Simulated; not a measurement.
# Cl− with C₃H₃N: structure and interaction energy, part 2 of 3

Gaussian basis. The steps go on from the part before.

### 5 wB97M-V/def2-TZVPPD

The inputs:

ab/in.yaml

```yaml
crystal:
  periodic: [false, false, false]
  atoms:
    - {symbol: Cl, position_ang: [-1.844852, -1.128992, -2.320907]}
    - {symbol: C, position_ang: [0.856874, -0.314384, -0.385063]}
    - {symbol: C, position_ang: [-0.205465, 0.168134, 0.254200]}
    - {symbol: C, position_ang: [-0.107888, 0.865294, 1.488685]}
    - {symbol: N, position_ang: [-0.050206, 1.434313, 2.492123]}
    - {symbol: H, position_ang: [1.865170, -0.203285, 0.000713]}
    - {symbol: H, position_ang: [0.671732, -0.831749, -1.322680]}
    - {symbol: H, position_ang: [-1.185366, 0.010670, -0.207071]}
basis:
  gaussian: {orbitals: "def2-TZVPPD.json"}
total_charge: -1
hamiltonian: {xc: {name: wB97M-V}}
```

a/in.yaml

```yaml
crystal:
  periodic: [false, false, false]
  atoms:
    - {symbol: Cl, position_ang: [-1.844852, -1.128992, -2.320907]}
basis:
  gaussian:
    orbitals: "def2-TZVPPD.json"
    ghost_atoms:
      - {symbol: C, position_ang: [0.856874, -0.314384, -0.385063]}
      - {symbol: C, position_ang: [-0.205465, 0.168134, 0.254200]}
      - {symbol: C, position_ang: [-0.107888, 0.865294, 1.488685]}
      - {symbol: N, position_ang: [-0.050206, 1.434313, 2.492123]}
      - {symbol: H, position_ang: [1.865170, -0.203285, 0.000713]}
      - {symbol: H, position_ang: [0.671732, -0.831749, -1.322680]}
      - {symbol: H, position_ang: [-1.185366, 0.010670, -0.207071]}
total_charge: -1
hamiltonian: {xc: {name: wB97M-V}}
```

b/in.yaml

```yaml
crystal:
  periodic: [false, false, false]
  atoms:
    - {symbol: C, position_ang: [0.856874, -0.314384, -0.385063]}
    - {symbol: C, position_ang: [-0.205465, 0.168134, 0.254200]}
    - {symbol: C, position_ang: [-0.107888, 0.865294, 1.488685]}
    - {symbol: N, position_ang: [-0.050206, 1.434313, 2.492123]}
    - {symbol: H, position_ang: [1.865170, -0.203285, 0.000713]}
    - {symbol: H, position_ang: [0.671732, -0.831749, -1.322680]}
    - {symbol: H, position_ang: [-1.185366, 0.010670, -0.207071]}
basis:
  gaussian:
    orbitals: "def2-TZVPPD.json"
    ghost_atoms:
      - {symbol: Cl, position_ang: [-1.844852, -1.128992, -2.320907]}
hamiltonian: {xc: {name: wB97M-V}}
```

The same command starts each run, in its folder.

Started as:

```
$ dft run in.yaml --threads 4 --pin off --events-out ev --progress --plain --max-ram 9574MiB
```

Log of ab, shortened:

```text
Functional definition: wB97M-V
  name "wB97M-V"
  cite "Mardirossian & Head-Gordon, J. Chem. Phys. 144, 214110 (2016) doi:10.1063/1.4952647"
  cite "Becke, J. Chem. Phys. 107, 8554 (1997) doi:10.1063/1.475007"
  cite "Vydrov & Van Voorhis, J. Chem. Phys. 133, 244103 (2010) doi:10.1063/1.3521275"
  # Of w^i u^j: cxij and so on, Table III.
[...]
  gx(w, u) = 1 - cx + cx01*u + cx10*w
[...]
      + integral(e_c_pw_mod_opposite_spin*gos(b97_w_opposite, b97_u_opposite)) + vv10(b, c)
1205 factors; their error is unknown
316 factors; integrals over basis functions are off by at most 3.2e-5 eV
[...]
mean field -17173.58636705 eV, -631.1176583143 hartree, gradient 5.3e-5 eV, S^2 0.000000; 0 other end points of the search recorded, 0 dependent functions left out
reference -17173.58643068 eV, -631.1176606526 hartree; 23, 23 occupied and 227, 227 virtual orbitals, 1205 factors
Total energy: -17173.58643068 eV, -631.1176606526 hartree
```

Output in a, shortened:

```text
[... 5 set-up lines as earlier in the session ...]
  # Of w^i u^j: cxij and so on, Table III.
[...]
  gx(w, u) = 1 - cx + cx01*u + cx10*w
[...]
      + integral(e_c_pw_mod_opposite_spin*gos(b97_w_opposite, b97_u_opposite)) + vv10(b, c)
1128 factors; their error is unknown
306 factors; integrals over basis functions are off by at most 4.0e-5 eV
[...]
mean field -12524.31013068 eV, -460.2599080202 hartree, gradient 7.7e-5 eV, S^2 0.000000; 0 other end points of the search recorded, 0 dependent functions left out
reference -12524.31019034 eV, -460.2599102128 hartree; 9, 9 occupied and 241, 241 virtual orbitals, 1128 factors
Total energy: -12524.31019034 eV, -460.2599102128 hartree
```

b printed, shortened:

```text
[... 5 set-up lines as earlier in the session ...]
  # Of w^i u^j: cxij and so on, Table III.
[...]
  gx(w, u) = 1 - cx + cx01*u + cx10*w
[...]
      + integral(e_c_pw_mod_opposite_spin*gos(b97_w_opposite, b97_u_opposite)) + vv10(b, c)
1201 factors; their error is unknown
309 factors; integrals over basis functions are off by at most 4.1e-5 eV
[...]
mean field -4648.54594195 eV, -170.8309124691 hartree, gradient 6.9e-5 eV, S^2 0.000000; 0 other end points of the search recorded, 0 dependent functions left out
reference -4648.54599440 eV, -170.8309143964 hartree; 14, 14 occupied and 236, 236 virtual orbitals, 1201 factors
Total energy: -4648.54599440 eV, -170.8309143964 hartree
```

They took 3.5 s (ab), 2.5 s (a), 2.7 s (b) on 4 threads of Intel Xeon 6975P-C, shared host; peak memory 0.65 GiB.

E(ab) − E(a) − E(b) = -730 meV.

### 6 B2PLYP/def2-TZVPPD

Each input of step 5 (ab, a, b) changes in the same lines:

```diff
-hamiltonian: {xc: {name: wB97M-V}}
+hamiltonian: {xc: {name: B2PLYP}}
```

One command serves all of them, each in its own folder.

Started as:

```
$ dft run in.yaml --threads 4 --pin off --events-out ev --progress --plain --max-ram 9574MiB
```

Log of ab, shortened:

```text
Functional definition: B2PLYP
  name "B2PLYP"
  cite "Grimme, J. Chem. Phys. 124, 034108 (2006) doi:10.1063/1.2148954"
  cite "Becke, Phys. Rev. A 38, 3098 (1988) doi:10.1103/PhysRevA.38.3098"
  cite "Lee, Yang & Parr, Phys. Rev. B 37, 785 (1988) doi:10.1103/PhysRevB.37.785"
[...]
1480 factors; integrals over basis functions are off by at most 9.2e-4 eV
[...]
mean field -17160.81685960 eV, -630.6483875709 hartree, gradient 5.9e-6 eV, S^2 0.000000; 0 other end points of the search recorded, 0 dependent functions left out
9 core orbitals not correlated: weight in the atoms' cores, before any rotation towards them, 1.000 or more for the frozen orbitals, at most 0.000 for the correlated occupied ones
reference -17160.81703601 eV, -630.6483940539 hartree; 14, 14 occupied and 227, 227 virtual orbitals, 1480 factors
second order -29.00786483 eV of doubles, -0.00000000 eV of singles
Total energy: -17168.64915952 eV, -630.9362192838 hartree
```

Log of a, shortened:

```text
[... 5 set-up lines as earlier in the session ...]
[...]
1483 factors; integrals over basis functions are off by at most 9.2e-4 eV
[...]
mean field -12519.61383589 eV, -460.0873223698 hartree, gradient 5.9e-6 eV, S^2 0.000000; 0 other end points of the search recorded, 0 dependent functions left out
5 core orbitals not correlated: weight in the atoms' cores, before any rotation towards them, 1.000 or more for the frozen orbitals, at most 0.000 for the correlated occupied ones
reference -12519.61397203 eV, -460.0873273729 hartree; 4, 4 occupied and 241, 241 virtual orbitals, 1483 factors
second order -6.78578754 eV of doubles, -0.00000000 eV of singles
Total energy: -12521.44613467 eV, -460.1546581079 hartree
```

Log of b, shortened:

```text
[... 5 set-up lines as earlier in the session ...]
[...]
1481 factors; integrals over basis functions are off by at most 9.2e-4 eV
[...]
mean field -4640.57164503 eV, -170.5378624624 hartree, gradient 6.4e-6 eV, S^2 0.000000; 0 other end points of the search recorded, 0 dependent functions left out
4 core orbitals not correlated: weight in the atoms' cores, before any rotation towards them, 1.000 or more for the frozen orbitals, at most 0.000 for the correlated occupied ones
reference -4640.57180205 eV, -170.5378682329 hartree; 10, 10 occupied and 236, 236 virtual orbitals, 1481 factors
second order -22.07422359 eV of doubles, -0.00000000 eV of singles
Total energy: -4646.53184242 eV, -170.7568956766 hartree
```

They took 3.5 s (ab), 1.9 s (a), 2.4 s (b) on 4 threads of Intel Xeon 6975P-C, shared host; peak memory 0.67 GiB.

E(ab) − E(a) − E(b) = -671 meV.

### 7 B97M-V/def2-TZVPPD

Each input of step 6 (ab, a, b) changes in the same lines:

```diff
-hamiltonian: {xc: {name: B2PLYP}}
+hamiltonian: {xc: {name: B97M-V}}
```

Each run has its own folder and the same command.

Started as:

```
$ dft run in.yaml --threads 4 --pin off --events-out ev --progress --plain --max-ram 9574MiB
```

Log of ab, shortened:

```text
Functional definition: B97M-V
  name "B97M-V"
  cite "Mardirossian & Head-Gordon, J. Chem. Phys. 142, 074111 (2015) doi:10.1063/1.4907719"
[... 2 set-up lines as earlier in the session ...]
  # Of w^i u^j: cxij and so on, Table III.
[...]
  gx(w, u) = cx00 + cx01*u + cx02*u^2 + (cx10 + cx11*u)*w
[...]
  gos(w, u) = cos00 + cos01*u + cos03*u^3 + cos10*w + cos32*w^3*u^2
[...]
      + integral(e_c_pw_mod_opposite_spin*gos(b97_w_opposite, b97_u_opposite)) + vv10(b, c)
1202 factors; their error is unknown
[...]
mean field -17172.56873192 eV, -631.0802609129 hartree, gradient 5.2e-5 eV, S^2 0.000000; 0 other end points of the search recorded, 0 dependent functions left out
reference -17172.56880815 eV, -631.0802637143 hartree; 23, 23 occupied and 227, 227 virtual orbitals, 1202 factors
Total energy: -17172.56880815 eV, -631.0802637143 hartree
```

Log of a, shortened:

```text
[... 5 set-up lines as earlier in the session ...]
  # Of w^i u^j: cxij and so on, Table III.
[...]
  gx(w, u) = cx00 + cx01*u + cx02*u^2 + (cx10 + cx11*u)*w
[...]
  gos(w, u) = cos00 + cos01*u + cos03*u^3 + cos10*w + cos32*w^3*u^2
[...]
      + integral(e_c_pw_mod_opposite_spin*gos(b97_w_opposite, b97_u_opposite)) + vv10(b, c)
1125 factors; their error is unknown
[...]
mean field -12521.66723238 eV, -460.1627832992 hartree, gradient 7.4e-5 eV, S^2 0.000000; 0 other end points of the search recorded, 0 dependent functions left out
reference -12521.66731016 eV, -460.1627861575 hartree; 9, 9 occupied and 241, 241 virtual orbitals, 1125 factors
Total energy: -12521.66731016 eV, -460.1627861575 hartree
```

Log of b, shortened:

```text
[... 5 set-up lines as earlier in the session ...]
  # Of w^i u^j: cxij and so on, Table III.
[...]
  gx(w, u) = cx00 + cx01*u + cx02*u^2 + (cx10 + cx11*u)*w
[...]
  gos(w, u) = cos00 + cos01*u + cos03*u^3 + cos10*w + cos32*w^3*u^2
[...]
      + integral(e_c_pw_mod_opposite_spin*gos(b97_w_opposite, b97_u_opposite)) + vv10(b, c)
1201 factors; their error is unknown
[...]
mean field -4650.16350185 eV, -170.8903566990 hartree, gradient 2.3e-5 eV, S^2 0.000000; 0 other end points of the search recorded, 0 dependent functions left out
reference -4650.16356323 eV, -170.8903589547 hartree; 14, 14 occupied and 236, 236 virtual orbitals, 1201 factors
Total energy: -4650.16356323 eV, -170.8903589547 hartree
```

Wall times: 3.4 s (ab), 2 s (a), 2.8 s (b) on 4 threads of Intel Xeon 6975P-C, shared host.

Interaction energy, ab − a − b: -738 meV.

### 8 CCSD(T)/def2-TZVPPD

Each input of step 7 (ab, a, b) changes in the same lines:

```diff
-hamiltonian: {xc: {name: B97M-V}}
+correlation: {method: ccsd_t}
```

Each run has its own folder and the same command.

Started as:

```
$ dft run in.yaml --threads 4 --pin off --events-out ev --progress --plain --max-ram 9574MiB
```

Log of ab, shortened:

```text
Functional definition: HF
  name "HF"
  cite "Fock, Z. Phys. 61, 126 (1930) doi:10.1007/BF01340294"
[... 1 set-up line as earlier in the session ...]
[...]
1480 factors; integrals over basis functions are off by at most 9.2e-4 eV
[...]
mean field -17127.30089473 eV, -629.4166985797 hartree, gradient 3.4e-6 eV, S^2 0.000000; 0 other end points of the search recorded, 0 dependent functions left out; unrestricted orbitals would lower it
[...]
reference -17127.30089473 eV, -629.4166985797 hartree; 14, 14 occupied and 227, 227 virtual orbitals, 1480 factors
second order -23.56652190 eV of doubles, -0.00000000 eV of singles
cycle   1  -23.61589790 eV  change   -4.9e-2 eV  update   1.2e-1
[...]
cycle  10  -24.40191075 eV  change   -1.1e-5 eV  update   2.3e-5
perturbative correction -1.22006666 eV, -0.0448366229 hartree
Total energy: -17152.92287214 eV, -630.3582888824 hartree
```

a printed, shortened:

```text
[... 4 set-up lines as earlier in the session ...]
[...]
1483 factors; integrals over basis functions are off by at most 9.2e-4 eV
[...]
mean field -12505.39523559 eV, -459.5647984466 hartree, gradient 4.0e-6 eV, S^2 0.000000; 0 other end points of the search recorded, 0 dependent functions left out
5 core orbitals not correlated: weight in the atoms' cores, before any rotation towards them, 1.000 or more for the frozen orbitals, at most 0.000 for the correlated occupied ones
reference -12505.39523559 eV, -459.5647984466 hartree; 4, 4 occupied and 241, 241 virtual orbitals, 1483 factors
second order -5.58003735 eV of doubles, -0.00000000 eV of singles
cycle   1  -5.88638417 eV  change   -3.1e-1 eV  update   4.0e-2
[...]
cycle  10  -6.00414373 eV  change   -3.4e-6 eV  update   4.7e-6
perturbative correction -0.25054012 eV, -0.0092071796 hartree
Total energy: -12511.64991944 eV, -459.7946538384 hartree
```

Log of b, shortened:

```text
[... 4 set-up lines as earlier in the session ...]
[...]
1481 factors; integrals over basis functions are off by at most 9.2e-4 eV
[...]
mean field -4621.32531515 eV, -169.8305728851 hartree, gradient 1.3e-6 eV, S^2 0.000000; 0 other end points of the search recorded, 0 dependent functions left out; unrestricted orbitals would lower it
[...]
reference -4621.32531515 eV, -169.8305728851 hartree; 10, 10 occupied and 236, 236 virtual orbitals, 1481 factors
second order -17.87087933 eV of doubles, -0.00000000 eV of singles
cycle   1  -17.64000047 eV  change    2.3e-1 eV  update   1.1e-1
[...]
cycle  10  -18.31601992 eV  change    2.0e-5 eV  update   1.3e-5
perturbative correction -0.94686924 eV, -0.0347968028 hartree
Total energy: -4640.58820431 eV, -170.5384710048 hartree
```

They took 33 s (ab), 12 s (a), 22 s (b) on 4 threads of Intel Xeon 6975P-C, shared host; peak memory 6 GiB.

E(ab) − E(a) − E(b) = -685 meV.

### 9 MP2/def2-QZVPPD

ab/in.yaml, as its differences from that of step 8:

```diff
@@ -12,4 +12,4 @@
 basis:
-  gaussian: {orbitals: "def2-TZVPPD.json"}
+  gaussian: {orbitals: "def2-QZVPPD.json"}
 total_charge: -1
-correlation: {method: ccsd_t}
+correlation: {method: mp2}
```

a/in.yaml, as its differences from that of step 8:

```diff
@@ -6,3 +6,3 @@
   gaussian:
-    orbitals: "def2-TZVPPD.json"
+    orbitals: "def2-QZVPPD.json"
     ghost_atoms:
@@ -16,2 +16,2 @@
 total_charge: -1
-correlation: {method: ccsd_t}
+correlation: {method: mp2}
```

b/in.yaml, as its differences from that of step 8:

```diff
@@ -12,5 +12,5 @@
   gaussian:
-    orbitals: "def2-TZVPPD.json"
+    orbitals: "def2-QZVPPD.json"
     ghost_atoms:
       - {symbol: Cl, position_ang: [-1.844852, -1.128992, -2.320907]}
-correlation: {method: ccsd_t}
+correlation: {method: mp2}
```

One command serves all of them, each in its own folder.

Started as:

```
$ dft run in.yaml --threads 4 --pin off --events-out ev --progress --plain --max-ram 9574MiB
```

Log of ab, shortened:

```text
[... 4 set-up lines as earlier in the session ...]
[...]
2524 factors; integrals over basis functions are off by at most 7.8e-4 eV
[...]
mean field -17127.81021787 eV, -629.4354158601 hartree, gradient 3.9e-6 eV, S^2 0.000000; 0 other end points of the search recorded, 0 dependent functions left out; unrestricted orbitals would lower it
[...]
9 core orbitals not correlated: weight in the atoms' cores, before any rotation towards them, 1.000 or more for the frozen orbitals, at most 0.000 for the correlated occupied ones
reference -17127.81021787 eV, -629.4354158601 hartree; 14, 14 occupied and 407, 407 virtual orbitals, 2524 factors
second order -25.23100986 eV of doubles, -0.00000000 eV of singles
Total energy: -17153.04122774 eV, -630.3626383704 hartree
```

Log of a, shortened:

```text
[... 4 set-up lines as earlier in the session ...]
[...]
2524 factors; integrals over basis functions are off by at most 8.2e-4 eV
[...]
mean field -12505.71723008 eV, -459.5766315259 hartree, gradient 5.9e-6 eV, S^2 0.000000; 0 other end points of the search recorded, 0 dependent functions left out
5 core orbitals not correlated: weight in the atoms' cores, before any rotation towards them, 1.000 or more for the frozen orbitals, at most 0.000 for the correlated occupied ones
reference -12505.71723008 eV, -459.5766315259 hartree; 4, 4 occupied and 421, 421 virtual orbitals, 2524 factors
second order -6.12185215 eV of doubles, -0.00000000 eV of singles
Total energy: -12511.83908223 eV, -459.8016054430 hartree
```

Output in b, shortened:

```text
[... 4 set-up lines as earlier in the session ...]
[...]
2526 factors; integrals over basis functions are off by at most 7.8e-4 eV
[...]
mean field -4621.50896243 eV, -169.8373217980 hartree, gradient 1.7e-6 eV, S^2 0.000000; 0 other end points of the search recorded, 0 dependent functions left out; unrestricted orbitals would lower it
4 core orbitals not correlated: weight in the atoms' cores, before any rotation towards them, 1.000 or more for the frozen orbitals, at most 0.000 for the correlated occupied ones
reference -4621.50896243 eV, -169.8373217980 hartree; 10, 10 occupied and 416, 416 virtual orbitals, 2526 factors
second order -18.97209224 eV of doubles, -0.00000000 eV of singles
Total energy: -4640.48105467 eV, -170.5345333281 hartree
```

They took 12 s (ab), 7.5 s (a), 11 s (b) on 4 threads of Intel Xeon 6975P-C, shared host; peak memory 1.9 GiB.

E(ab) − E(a) − E(b) = -721 meV.

### 10 Hartree-Fock/STO-3G

ab/in.yaml, as its differences from that of step 9:

```diff
@@ -12,4 +12,4 @@
 basis:
-  gaussian: {orbitals: "def2-QZVPPD.json"}
+  gaussian: {orbitals: STO-3G}
 total_charge: -1
-correlation: {method: mp2}
+hamiltonian: {xc: hf}
```

a/in.yaml, as its differences from that of step 9:

```diff
@@ -6,3 +6,3 @@
   gaussian:
-    orbitals: "def2-QZVPPD.json"
+    orbitals: STO-3G
     ghost_atoms:
@@ -16,2 +16,2 @@
 total_charge: -1
-correlation: {method: mp2}
+hamiltonian: {xc: hf}
```

b/in.yaml, as its differences from that of step 9:

```diff
@@ -12,5 +12,5 @@
   gaussian:
-    orbitals: "def2-QZVPPD.json"
+    orbitals: STO-3G
     ghost_atoms:
       - {symbol: Cl, position_ang: [-1.844852, -1.128992, -2.320907]}
-correlation: {method: mp2}
+hamiltonian: {xc: hf}
```

The same command starts each run, in its folder.

Started as:

```
$ dft run in.yaml --threads 4 --pin off --events-out ev --progress --plain --max-ram 9574MiB
```

Log of ab, shortened:

```text
[... 4 set-up lines as earlier in the session ...]
[...]
411 factors; integrals over basis functions are off by at most 2.8e-5 eV
[...]
mean field -16928.91847164 eV, -622.1262789995 hartree, gradient 5.1e-5 eV, S^2 0.000000; 0 other end points of the search recorded, 0 dependent functions left out
reference -16928.91847164 eV, -622.1262789995 hartree; 23, 23 occupied and 9, 9 virtual orbitals, 411 factors
Total energy: -16928.91847164 eV, -622.1262789995 hartree
```

a printed, shortened:

```text
[... 4 set-up lines as earlier in the session ...]
[...]
316 factors; integrals over basis functions are off by at most 2.6e-3 eV
[...]
mean field -12367.25076961 eV, -454.4880829596 hartree, gradient 4.2e-6 eV, S^2 0.000000; 0 other end points of the search recorded, 0 dependent functions left out
reference -12367.25076961 eV, -454.4880829596 hartree; 9, 9 occupied and 23, 23 virtual orbitals, 316 factors
Total energy: -12367.25076961 eV, -454.4880829596 hartree
```

Log of b, shortened:

```text
[... 4 set-up lines as earlier in the session ...]
[...]
384 factors; integrals over basis functions are off by at most 1.8e-3 eV
[...]
mean field -4561.28599302 eV, -167.6241684929 hartree, gradient 2.1e-5 eV, S^2 0.000000; 0 other end points of the search recorded, 0 dependent functions left out
reference -4561.28599302 eV, -167.6241684929 hartree; 14, 14 occupied and 18, 18 virtual orbitals, 384 factors
Total energy: -4561.28599302 eV, -167.6241684929 hartree
```

Wall times: 0.1 s (ab), 0.05 s (a), 0.1 s (b) on 4 threads of Intel Xeon 6975P-C, shared host.

E(ab) − E(a) − E(b) = -382 meV.

### 11 SPW92/def2-SVP

ab/in.yaml, as its differences from that of step 10:

```diff
@@ -12,4 +12,4 @@
 basis:
-  gaussian: {orbitals: STO-3G}
+  gaussian: {orbitals: def2-SVP}
 total_charge: -1
-hamiltonian: {xc: hf}
+hamiltonian: {xc: lda}
```

a/in.yaml, as its differences from that of step 10:

```diff
@@ -6,3 +6,3 @@
   gaussian:
-    orbitals: STO-3G
+    orbitals: def2-SVP
     ghost_atoms:
@@ -16,2 +16,2 @@
 total_charge: -1
-hamiltonian: {xc: hf}
+hamiltonian: {xc: lda}
```

b/in.yaml, as its differences from that of step 10:

```diff
@@ -12,5 +12,5 @@
   gaussian:
-    orbitals: STO-3G
+    orbitals: def2-SVP
     ghost_atoms:
       - {symbol: Cl, position_ang: [-1.844852, -1.128992, -2.320907]}
-hamiltonian: {xc: hf}
+hamiltonian: {xc: lda}
```

The same command starts each run, in its folder.

Started as:

```
$ dft run in.yaml --threads 4 --pin off --events-out ev --progress --plain --max-ram 9574MiB
```

Log of ab, shortened:

```text
Functional definition: SPW92
  name "SPW92"
  cite "Dirac, Proc. Camb. Phil. Soc. 26, 376 (1930) doi:10.1017/S0305004100016108"
  cite "Slater, Phys. Rev. 81, 385 (1951) doi:10.1103/PhysRev.81.385"
  cite "Perdew & Wang, Phys. Rev. B 45, 13244 (1992) doi:10.1103/PhysRevB.45.13244"
[...]
1015 factors; their error is unknown
[...]
mean field -17083.19453406 eV, -627.7958197215 hartree, gradient 6.7e-5 eV, S^2 0.000000; 0 other end points of the search recorded, 0 dependent functions left out
reference -17083.19455807 eV, -627.7958206039 hartree; 23, 23 occupied and 66, 66 virtual orbitals, 1015 factors
Total energy: -17083.19455807 eV, -627.7958206039 hartree
```

Log of a, shortened:

```text
[... 5 set-up lines as earlier in the session ...]
[...]
730 factors; their error is unknown
[...]
mean field -12478.89843408 eV, -458.5910589512 hartree, gradient 1.7e-5 eV, S^2 0.000000; 0 other end points of the search recorded, 0 dependent functions left out
reference -12478.89846024 eV, -458.5910599128 hartree; 9, 9 occupied and 80, 80 virtual orbitals, 730 factors
Total energy: -12478.89846024 eV, -458.5910599128 hartree
```

b printed, shortened:

```text
[... 5 set-up lines as earlier in the session ...]
[...]
972 factors; their error is unknown
[...]
mean field -4603.27944560 eV, -169.1673994108 hartree, gradient 4.3e-5 eV, S^2 0.000000; 0 other end points of the search recorded, 0 dependent functions left out
reference -4603.27946943 eV, -169.1674002866 hartree; 14, 14 occupied and 75, 75 virtual orbitals, 972 factors
Total energy: -4603.27946943 eV, -169.1674002866 hartree
```

Times: 0.25 s (ab), 0.2 s (a), 0.25 s (b) on 4 threads of Intel Xeon 6975P-C, shared host.

Interaction energy, ab − a − b: -1017 meV.

(Continued in part 3 of 3.)
